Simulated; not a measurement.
A first try at a single point of NbBr6N2, space group Fm-3m, using the program's Python interface.

`run_scf.py`:
```python
from collections import Counter
from pathlib import Path
import json
import warnings

import dft as az
import numpy as np

warnings.simplefilter('ignore', az.DeckWarning)

xtal = (
    az.Lattice.of((0.0, 5.28701, 5.28701), (5.28701, 0.0, 5.28701), (5.28701, 5.28701, 0.0))
    .atom('Nb', (0.0, 0.0, 0.0))
    .atom('Br', (0.76011, 0.76011, 0.23989))
    .atom('Br', (0.23989, 0.76011, 0.23989))
    .atom('Br', (0.76011, 0.23989, 0.23989))
    .atom('Br', (0.23989, 0.23989, 0.76011))
    .atom('Br', (0.76011, 0.23989, 0.76011))
    .atom('Br', (0.23989, 0.76011, 0.76011))
    .atom('N', (0.75, 0.75, 0.75))
    .atom('N', (0.25, 0.25, 0.25))
)

calculation = (
    xtal.calculation()
    .occupations('fermi_dirac', width=0.1)
    .basis(510)
    .kpoints(4)
    .functional('pbe')
    .compute(density=True, potential=True, electron_localization_function=True, output_files={'volumetric_format': 'npy'})
)
session = calculation.session()
planned = session.plan(threads=1)
out = planned.execute()
rep = out.report

print('%-22s %14.5f eV' % ('F = E - TS', rep['free_energy_ev']))
print('%-22s %14.5f eV' % ('E', rep['internal_energy_ev']))
print('%-22s %14.5f eV' % ('Harris-Foulkes', rep['harris_foulkes_ev']))
print('%-22s %14.5f eV' % ('Fermi level', rep['fermi_energy_ev']))

told = Counter((n['data']['severity'], n['data']['kind']) for n in out.notices if n['event'] == 'notice')
for (severity, kind), count in sorted(told.items()):
    print(f'{severity:8s} {kind} x{count}')

folder = Path(out.write_results('fields'))
for name in sorted(p.name for p in folder.glob('*.npy')):
    field = np.load(folder / name)
    print(f'{name:16s} {str(field.shape):16s} min {field.min():10.4f}  mean {field.mean():10.4f}  max {field.max():10.4f}')

keep = ['free_energy', 'energy_sigma0_ev', 'fermi_energy_ev', 'n_iterations', 'converged', 'magnetization_mub', 'n_kpoints']
with open('nbbr6n2.json', 'w') as handle:
    json.dump({key: rep[key] for key in keep}, handle, indent=1)

used = rep['setup']
print('cutoffs (eV):', used['ecut_ev'], used['ecutrho_ev'], ' FFT grid:', used['fft_dense'])
print('cell volume {:.3f} A^3, {} symmetry operations'.format(used['cell_volume_ang3'], used['n_sym_ops']))

terms = rep['components']
print({name: round(terms[name], 3) for name in ('e_kinetic', 'e_hartree', 'e_xc', 'e_local', 'e_nonlocal')})
```

Output of `python run_scf.py`:
```text
F = E - TS               -22009.15645 eV
E                        -22008.38487 eV
Harris-Foulkes           -22009.15645 eV
Fermi level                   0.97877 eV
audit    band_cg_iterations x1
audit    preconditioner_resolved x1
elf.npy          (60, 60, 60)     min     0.0000  mean     0.3197  max     0.9001
rho.npy          (60, 60, 60)     min     0.0040  mean     0.2199  max     5.2061
v_es.npy         (60, 60, 60)     min   -99.1982  mean     1.5019  max     7.8525
v_tot.npy        (60, 60, 60)     min  -125.2119  mean    -6.3494  max     5.8673
Traceback (most recent call last):
  File "run_scf.py", line 53, in <module>
    json.dump({key: rep[key] for key in keep}, handle, indent=1)
                    ~~~^^^^^
KeyError: 'free_energy'
```

What is wrong, and how is it mended?

The fault: the report has no such key (the free energy stands under free_energy_ev). The change:

```diff
--- before
+++ after
@@ -50,3 +50,3 @@
 
-keep = ['free_energy', 'energy_sigma0_ev', 'fermi_energy_ev', 'n_iterations', 'converged', 'magnetization_mub', 'n_kpoints']
+keep = ['free_energy_ev', 'energy_sigma0_ev', 'fermi_energy_ev', 'n_iterations', 'converged', 'magnetization_mub', 'n_kpoints']
 with open('nbbr6n2.json', 'w') as handle:
```

After the fix:

```console
$ python run_scf.py
F = E - TS               -22009.15645 eV
E                        -22008.38487 eV
Harris-Foulkes           -22009.15645 eV
Fermi level                   0.97877 eV
audit    band_cg_iterations x1
audit    preconditioner_resolved x1
elf.npy          (60, 60, 60)     min     0.0000  mean     0.3197  max     0.9001
rho.npy          (60, 60, 60)     min     0.0040  mean     0.2199  max     5.2061
v_es.npy         (60, 60, 60)     min   -99.1982  mean     1.5019  max     7.8525
v_tot.npy        (60, 60, 60)     min  -125.2119  mean    -6.3494  max     5.8673
cutoffs (eV): 510.0 2040.0  FFT grid: [60, 60, 60]
cell volume 295.570 A^3, 48 symmetry operations
{'e_kinetic': 1412.188, 'e_hartree': 1232.943, 'e_xc': -1861.147, 'e_local': -3860.223, 'e_nonlocal': 634.416}
```

`nbbr6n2.json`, as written:
```json
{
 "free_energy_ev": -22009.15644753555,
 "energy_sigma0_ev": -22008.770656984674,
 "fermi_energy_ev": 0.9787664313845892,
 "n_iterations": 10,
 "converged": true,
 "magnetization_mub": 0.0,
 "n_kpoints": 8
}
```

Notes:
- Total energies depend on the potentials; only differences at equal settings carry meaning. A total without «per atom» is that of the cell as typed.
- The cell holds an odd number of electrons and is run without spin, so a magnetic state may lie lower.
- The energy terms are those on the plane-wave grid, with the one-centre PAW part apart; the terms shown are only some of the summands, so they needn't add up to F.
- For a metal this k-point mesh is coarse: on a finer one energies can move by several to tens of meV an atom and pressures by half a GPa or more, differences at one mesh by less.
- The zero of the levels is a convention of the potentials, so an absolute Fermi energy is no work function.
- The fields are valence quantities on the plane-wave grid; their values near the nuclei depend on the potentials.
- The structure comes from a database of computed cells and needn't be a stable or known phase.
- Cost: of the order of 7 core-seconds.

(Lines on the test bed's own set-up are left out of the output.)
